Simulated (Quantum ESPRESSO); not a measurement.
# ZrC (Fm-3m) in Quantum ESPRESSO: further runs, part 4 of 4

Quantum ESPRESSO 7.5. The steps go on from the part before.

## 5. Phonon dispersion, LDA

The input, pw.in:

```
&CONTROL
  calculation = 'scf'
  prefix = 'pwscf'
  outdir = './tmp'
  pseudo_dir = './pseudo'
  tprnfor = .true.
  tstress = .true.
  disk_io = 'low'
/
&SYSTEM
  ibrav = 0
  nat = 2
  ntyp = 2
  ecutwfc = 36
  ecutrho = 216
  nbnd = 14
  occupations = 'smearing'
  smearing = 'gaussian'
  degauss = 0.01469973
/
&ELECTRONS
  conv_thr = 4d-10
  electron_maxstep = 120
  mixing_beta = 0.5
/
ATOMIC_SPECIES
Zr    91.2240 Zr.LDA_PW-JTH.UPF
C     12.0110 C.LDA_PW-JTH.UPF
CELL_PARAMETERS angstrom
   0.0000000000    2.3650000000    2.3650000000
   2.3650000000    0.0000000000    2.3650000000
   2.3650000000    2.3650000000    0.0000000000
ATOMIC_POSITIONS crystal
Zr     0.5000000000    0.5000000000    0.5000000000
C      0.0000000000    0.0000000000    0.0000000000
K_POINTS automatic
10 10 10 0 0 0
```

The input, relax.in:

```
&CONTROL
  calculation = 'vc-relax'
  prefix = 'pwscf'
  outdir = './tmp'
  pseudo_dir = './pseudo'
  tprnfor = .true.
  tstress = .true.
  disk_io = 'low'
  nstep = 40
  forc_conv_thr = 0.0001
  etot_conv_thr = 1d-06
/
&SYSTEM
  ibrav = 0
  nat = 2
  ntyp = 2
  ecutwfc = 36
  ecutrho = 216
  nbnd = 14
  occupations = 'smearing'
  smearing = 'gaussian'
  degauss = 0.01469973
/
&ELECTRONS
  conv_thr = 4d-10
  electron_maxstep = 120
  mixing_beta = 0.5
/
&IONS
  ion_dynamics = 'bfgs'
/
&CELL
  cell_dynamics = 'bfgs'
  press = 0
  press_conv_thr = 0.2
/
ATOMIC_SPECIES
Zr    91.2240 Zr.LDA_PW-JTH.UPF
C     12.0110 C.LDA_PW-JTH.UPF
CELL_PARAMETERS angstrom
   0.0000000000    2.3650000000    2.3650000000
   2.3650000000    0.0000000000    2.3650000000
   2.3650000000    2.3650000000    0.0000000000
ATOMIC_POSITIONS crystal
Zr     0.5000000000    0.5000000000    0.5000000000
C      0.0000000000    0.0000000000    0.0000000000
K_POINTS automatic
10 10 10 0 0 0
```

The input, scf2.in:

```
&CONTROL
  calculation = 'scf'
  prefix = 'pwscf'
  outdir = './tmp'
  pseudo_dir = './pseudo'
  tprnfor = .true.
  tstress = .true.
  disk_io = 'low'
/
&SYSTEM
  ibrav = 0
  nat = 2
  ntyp = 2
  ecutwfc = 36
  ecutrho = 216
  nbnd = 14
  occupations = 'smearing'
  smearing = 'gaussian'
  degauss = 0.01469973
/
&ELECTRONS
  conv_thr = 1d-13
  electron_maxstep = 120
  mixing_beta = 0.5
  startingpot = 'file'
  startingwfc = 'file'
/
ATOMIC_SPECIES
Zr    91.2240 Zr.LDA_PW-JTH.UPF
C     12.0110 C.LDA_PW-JTH.UPF
CELL_PARAMETERS angstrom
   0.0000000000    2.3204193754    2.3204193754
   2.3204193754    0.0000000000    2.3204193754
   2.3204193754    2.3204193754    0.0000000000
ATOMIC_POSITIONS crystal
Zr     0.5000000000    0.5000000000    0.5000000000
C      0.0000000000    0.0000000000    0.0000000000
K_POINTS automatic
10 10 10 0 0 0
```

The input, ph.in:

```
phonon_bands of ZrC
&INPUTPH
  prefix = 'pwscf'
  outdir = './tmp'
  tr2_ph = 1d-16
  fildyn = 'dyn'
  niter_ph = 60
  alpha_mix(1) = 0.4
  ldisp = .true.
  nq1 = 2
  nq2 = 2
  nq3 = 2
/
```

The input, q2r.in:

```
&INPUT
  fildyn = 'dyn'
  zasr = 'crystal'
  flfrc = 'fc'
/
```

The input, matdyn.in:

```
&INPUT
  asr = 'crystal'
  flfrc = 'fc'
  flfrq = 'freq'
  q_in_cryst_coord = .true.
  flvec = ' '
/
80
 0.0000000000  0.0000000000  0.0000000000
 0.0454545455  0.0000000000  0.0454545455
 0.0909090909  0.0000000000  0.0909090909
 0.1363636364  0.0000000000  0.1363636364
 0.1818181818  0.0000000000  0.1818181818
 0.2272727273  0.0000000000  0.2272727273
 0.2727272727  0.0000000000  0.2727272727
 0.3181818182  0.0000000000  0.3181818182
 0.3636363636  0.0000000000  0.3636363636
 0.4090909091  0.0000000000  0.4090909091
 0.4545454545  0.0000000000  0.4545454545
 0.5000000000  0.0000000000  0.5000000000
 0.5000000000  0.0500000000  0.5500000000
 0.5000000000  0.1000000000  0.6000000000
 0.5000000000  0.1500000000  0.6500000000
 0.5000000000  0.2000000000  0.7000000000
 0.5000000000  0.2500000000  0.7500000000
 0.4687500000  0.2812500000  0.7500000000
 0.4375000000  0.3125000000  0.7500000000
 0.4062500000  0.3437500000  0.7500000000
 0.3750000000  0.3750000000  0.7500000000
 0.3461538462  0.3461538462  0.6923076923
 0.3173076923  0.3173076923  0.6346153846
 0.2884615385  0.2884615385  0.5769230769
 0.2596153846  0.2596153846  0.5192307692
 0.2307692308  0.2307692308  0.4615384615
 0.2019230769  0.2019230769  0.4038461538
 0.1730769231  0.1730769231  0.3461538462
 0.1442307692  0.1442307692  0.2884615385
 0.1153846154  0.1153846154  0.2307692308
 0.0865384615  0.0865384615  0.1730769231
 0.0576923077  0.0576923077  0.1153846154
 0.0288461538  0.0288461538  0.0576923077
 0.0000000000  0.0000000000  0.0000000000
 0.0454545455  0.0454545455  0.0454545455
 0.0909090909  0.0909090909  0.0909090909
 0.1363636364  0.1363636364  0.1363636364
 0.1818181818  0.1818181818  0.1818181818
 0.2272727273  0.2272727273  0.2272727273
 0.2727272727  0.2727272727  0.2727272727
 0.3181818182  0.3181818182  0.3181818182
 0.3636363636  0.3636363636  0.3636363636
 0.4090909091  0.4090909091  0.4090909091
 0.4545454545  0.4545454545  0.4545454545
 0.5000000000  0.5000000000  0.5000000000
 0.5178571429  0.4642857143  0.5178571429
 0.5357142857  0.4285714286  0.5357142857
 0.5535714286  0.3928571429  0.5535714286
 0.5714285714  0.3571428571  0.5714285714
 0.5892857143  0.3214285714  0.5892857143
 0.6071428571  0.2857142857  0.6071428571
 0.6250000000  0.2500000000  0.6250000000
 0.5937500000  0.2500000000  0.6562500000
 0.5625000000  0.2500000000  0.6875000000
 0.5312500000  0.2500000000  0.7187500000
 0.5000000000  0.2500000000  0.7500000000
 0.5000000000  0.2750000000  0.7250000000
 0.5000000000  0.3000000000  0.7000000000
 0.5000000000  0.3250000000  0.6750000000
 0.5000000000  0.3500000000  0.6500000000
 0.5000000000  0.3750000000  0.6250000000
 0.5000000000  0.4000000000  0.6000000000
 0.5000000000  0.4250000000  0.5750000000
 0.5000000000  0.4500000000  0.5500000000
 0.5000000000  0.4750000000  0.5250000000
 0.5000000000  0.5000000000  0.5000000000
 0.4861111111  0.4861111111  0.5277777778
 0.4722222222  0.4722222222  0.5555555556
 0.4583333333  0.4583333333  0.5833333333
 0.4444444444  0.4444444444  0.6111111111
 0.4305555556  0.4305555556  0.6388888889
 0.4166666667  0.4166666667  0.6666666667
 0.4027777778  0.4027777778  0.6944444444
 0.3888888889  0.3888888889  0.7222222222
 0.3750000000  0.3750000000  0.7500000000
 0.6250000000  0.2500000000  0.6250000000
 0.5937500000  0.1875000000  0.5937500000
 0.5625000000  0.1250000000  0.5625000000
 0.5312500000  0.0625000000  0.5312500000
 0.5000000000  0.0000000000  0.5000000000
```

The input, matdyn_dos.in:

```
&INPUT
  asr = 'crystal'
  flfrc = 'fc'
  dos = .true.
  fldos = 'phdos'
  nk1 = 15
  nk2 = 15
  nk3 = 15
  deltaE = 3
  flvec = ' '
  flfrq = ' '
/
```

Potentials or basis: JTH 2.0 LDA.

Run with:

```
$ OMP_NUM_THREADS=1 pw.x -in pw.in > pw.out
$ OMP_NUM_THREADS=1 pw.x -in relax.in > relax.out
$ OMP_NUM_THREADS=1 pw.x -in scf2.in > scf2.out
$ OMP_NUM_THREADS=1 ph.x -in ph.in > ph.out
$ OMP_NUM_THREADS=1 q2r.x -in q2r.in > q2r.out
$ OMP_NUM_THREADS=1 matdyn.x -in matdyn.in > matdyn.out
$ OMP_NUM_THREADS=1 matdyn.x -in matdyn_dos.in > matdyn_dos.out
```

pw.out:

```text
This program is part of the open-source Quantum ESPRESSO suite
     for quantum simulation of materials; please cite
         "P. Giannozzi et al., J. Phys.:Condens. Matter 21 395502 (2009);
         "P. Giannozzi et al., J. Phys.:Condens. Matter 29 465901 (2017);
         "P. Giannozzi et al., J. Chem. Phys. 152 154105 (2020);
     in publications or presentations arising from this work. More details at

     file Zr.LDA_PW-JTH.UPF: wavefunction(s)  5S 5P 4D 0D renormalized
     file C.LDA_PW-JTH.UPF: wavefunction(s)  0S 2P 0P renormalized
     Message from routine setup:
     using ibrav=0 with symmetry is DISCOURAGED, use correct ibrav instead

     G-vector sticks info
     --------------------
     sticks:   dense  smooth     PW     G-vecs:    dense   smooth      PW
     Sum         595     397    127                 9577     5161     965

     Using Slab Decomposition

     bravais-lattice index     =            0
     lattice parameter (alat)  =       6.3204  a.u.
     unit-cell volume          =     178.5336 (a.u.)^3
     number of atoms/cell      =            2
     number of atomic types    =            2
     number of electrons       =        16.00
     number of Kohn-Sham states=           14
     kinetic-energy cutoff     =      36.0000  Ry
     charge density cutoff     =     216.0000  Ry
     scf convergence threshold =      4.0E-10
     mixing beta               =       0.5000
     number of iterations used =            8  plain     mixing
     Exchange-correlation= SLA PW NOGX NOGC
                           (   1   4   0   0   0   0   0)
[... 112 lines left out ...]

     Self-consistent Calculation

     iteration #  1     ecut=    36.00 Ry     beta= 0.50
     Davidson diagonalization with overlap
     ethr =  1.00E-02,  avg # of iterations =  2.3

     total energy              =    -316.81207862 Ry
     estimated scf accuracy    <       1.05815772 Ry
[... 64 lines left out ...]
     iteration # 11     ecut=    36.00 Ry     beta= 0.50
     Davidson diagonalization with overlap
     ethr =  7.94E-12,  avg # of iterations =  2.1

     End of self-consistent calculation

          k = 0.0000 0.0000 0.0000 (   645 PWs)   bands (ev):

   -33.8851 -11.6553 -11.6553 -11.6553   3.0407  15.0847  15.0847  15.0847
    15.1825  15.1825  15.1825  16.8934  16.8934  21.2979

          k = 0.0707 0.0707-0.0707 (   646 PWs)   bands (ev):
[... 146 lines left out ...]
   -33.7594 -12.3505 -11.9250 -11.9250   4.2498  12.0931  12.4040  14.2017
    14.2017  18.5023  19.6492  19.6492  21.9806  24.1996

          k = 0.2828 0.1414 0.0000 (   643 PWs)   bands (ev):

   -33.8339 -12.0156 -11.7810 -11.7059   4.2414  11.2345  12.8093  12.8710
    15.2753  17.5919  17.7880  18.7581  21.1102  23.9413

          k = 0.3536 0.2121-0.0707 (   644 PWs)   bands (ev):
[... 71 lines left out ...]
   -33.7592 -12.2067 -12.0753 -11.9436   4.8512  11.7590  11.8518  11.8578
    16.4998  18.1501  19.6576  20.6096  21.4046  26.8112

     the Fermi energy is    14.1501 ev

!    total energy              =    -317.23351841 Ry
     total all-electron energy =      -317.233518 Ry
     estimated scf accuracy    <          2.0E-10 Ry
     smearing contrib. (-TS)   =      -0.00050742 Ry
     internal energy E=F+TS    =    -317.23301099 Ry

     The total energy is F=E-TS. E is the sum of the following terms:
     one-electron contribution =      -5.69625518 Ry
     hartree contribution      =      14.05997493 Ry
     xc contribution           =     -18.43999485 Ry
     ewald contribution        =     -93.77426168 Ry
     one-center paw contrib.   =    -213.38247422 Ry

     convergence has been achieved in  11 iterations

     Forces acting on atoms (cartesian axes, Ry/au):

     atom    1 type  1   force =    -0.00000000   -0.00000000    0.00000000
     atom    2 type  2   force =     0.00000000    0.00000000   -0.00000000

     Total force =     0.000000     Total SCF correction =     0.000000

     Computing stress (Cartesian axis) and pressure

          total   stress  (Ry/bohr**3)                   (kbar)     P=     -125.16
  -0.00085082   0.00000000   0.00000000         -125.16        0.00        0.00
   0.00000000  -0.00085082  -0.00000000            0.00     -125.16       -0.00
   0.00000000  -0.00000000  -0.00085082            0.00       -0.00     -125.16

=------------------------------------------------------------------------------=
   JOB DONE.
=------------------------------------------------------------------------------=
```

relax.out:

```text
This program is part of the open-source Quantum ESPRESSO suite
     for quantum simulation of materials; please cite
         "P. Giannozzi et al., J. Phys.:Condens. Matter 21 395502 (2009);
         "P. Giannozzi et al., J. Phys.:Condens. Matter 29 465901 (2017);
         "P. Giannozzi et al., J. Chem. Phys. 152 154105 (2020);
[... 2085 lines left out ...]
   0.00000000   0.00000198   0.00000000            0.00        0.29        0.00
   0.00000000   0.00000000   0.00000198            0.00        0.00        0.29

=------------------------------------------------------------------------------=
   JOB DONE.
=------------------------------------------------------------------------------=
```

scf2.out:

```text
This program is part of the open-source Quantum ESPRESSO suite
     for quantum simulation of materials; please cite
         "P. Giannozzi et al., J. Phys.:Condens. Matter 21 395502 (2009);
         "P. Giannozzi et al., J. Phys.:Condens. Matter 29 465901 (2017);
         "P. Giannozzi et al., J. Chem. Phys. 152 154105 (2020);
[... 431 lines left out ...]
   0.00000000   0.00000196   0.00000000            0.00        0.29        0.00
   0.00000000   0.00000000   0.00000196            0.00        0.00        0.29

=------------------------------------------------------------------------------=
   JOB DONE.
=------------------------------------------------------------------------------=
```

Wall time 6.5 min (1 thread of Intel Xeon Platinum 8488C (Sapphire Rapids), shared host); peak memory 0.09 GiB.

What came out:

| Item | Value |
| --- | --- |
| Free energy | -4316.2416 eV |
| Band gap on the k mesh | none (metal or under the smearing width) |
| Highest phonon frequency | 674 cm⁻¹ |
| Zero-point energy | 0.071 eV/atom |

Phonon frequencies in cm⁻¹ (negative: imaginary):
```csv
q point,frequencies
"(0.000, 0.000, 0.000)",0 0 0 453 453 453
"(0.318, 0.000, 0.318)",204 204 249 498 498 545
"(0.500, 0.150, 0.650)",229 240 270 501 516 555
"(0.346, 0.346, 0.692)",205 265 275 499 564 569
"(0.144, 0.144, 0.288)",129 170 221 479 505 544
"(0.091, 0.091, 0.091)",63 63 103 459 459 472
"(0.409, 0.409, 0.409)",188 188 322 530 530 658
"(0.589, 0.321, 0.589)",203 244 294 506 547 599
"(0.500, 0.275, 0.725)",229 257 263 512 547 553
"(0.500, 0.450, 0.550)",195 201 330 532 538 665
"(0.431, 0.431, 0.639)",200 228 308 515 543 625
"(0.562, 0.125, 0.562)",218 234 274 482 499 551
```

Phonon frequencies at the corners of the path (cm⁻¹, interpolated; i marks imaginary ones):
| point | frequencies |
| --- | --- |
| Γ | 0 0 0 453 453 453 |
| X | 221 221 275 477 477 546 |
| W | 232 258 258 513 547 547 |
| K | 210 262 269 494 547 561 |
| L | 194 194 334 537 537 674 |
| U | 210 262 269 494 547 561 |

Phonon states per cell in windows of 50 cm⁻¹ (negative: imaginary):
| from (cm⁻¹) | total | Zr | C |
| --- | --- | --- | --- |
| 0 | 0.00 | 0.00 | 0.00 |
| 50 | 0.03 | 0.03 | 0.00 |
| 100 | 0.13 | 0.12 | 0.01 |
| 150 | 0.70 | 0.69 | 0.01 |
| 200 | 1.20 | 1.20 | 0.01 |
| 250 | 0.77 | 0.77 | 0.00 |
| 300 | 0.19 | 0.19 | 0.00 |
| 350 | 0.00 | 0.00 | 0.00 |
| 400 | 0.00 | 0.00 | 0.00 |
| 450 | 0.49 | 0.02 | 0.47 |
| 500 | 1.55 | 0.01 | 1.54 |
| 550 | 0.62 | 0.00 | 0.61 |
| 600 | 0.30 | 0.00 | 0.30 |
| 650 | 0.04 | 0.00 | 0.04 |

Harmonic thermodynamics per atom at this volume (zero-point energy 70.9 meV, Debye temperature from the second moment 770 K):
```
 T (K)  free energy (meV)  entropy (k_B)  heat capacity Cv (k_B)
    50               70.9           0.04                    0.14
   100               70.2           0.31                    0.72
   200               64.1           1.13                    1.70
298.15               51.1           1.92                    2.24
   500                5.9           3.21                    2.68
   800              -95.1           4.52                    2.87
```

Caveat: the cutoff is too short for stress, so the log's stress isn't used; the cutoff is low for these files, which shifts pressure and relaxed volume; the q mesh is small, so phonon branches between its points and thermal values are rough.

## 6. Summary

| task | level | potentials or basis | cutoff (eV) | smearing | form of the LDA correlation | q mesh | gap on the mesh (eV) |
| --- | --- | --- | --- | --- | --- | --- | --- |
| phonons | PBEsol | GBRV 1.5 PBEsol | 612 | gaussian 0.2 eV | - | - | none |
| phonons | PBE | JTH 2.0 PBE | 490 | cold 0.2 eV | - | - | none |
| phonons | LDA | JTH 2.0 LDA | 490 | gaussian 0.2 eV | PW92 | - | none |
| phonon dispersion | LDA | JTH 2.0 LDA | 490 | gaussian 0.2 eV | PW92 | 2 × 2 × 2 | none |

Alike in all rows: no spin polarisation; cell relaxed; k mesh 10 × 10 × 10.

Caveats: the cutoff is low for these files, which shifts pressure and relaxed volume (some runs); before the sum rule the acoustic modes lie tens of cm⁻¹ from zero, a sign that the density grid also shifts the optical modes (some runs).

Absolute energies hang on the potentials; compare differences alone.
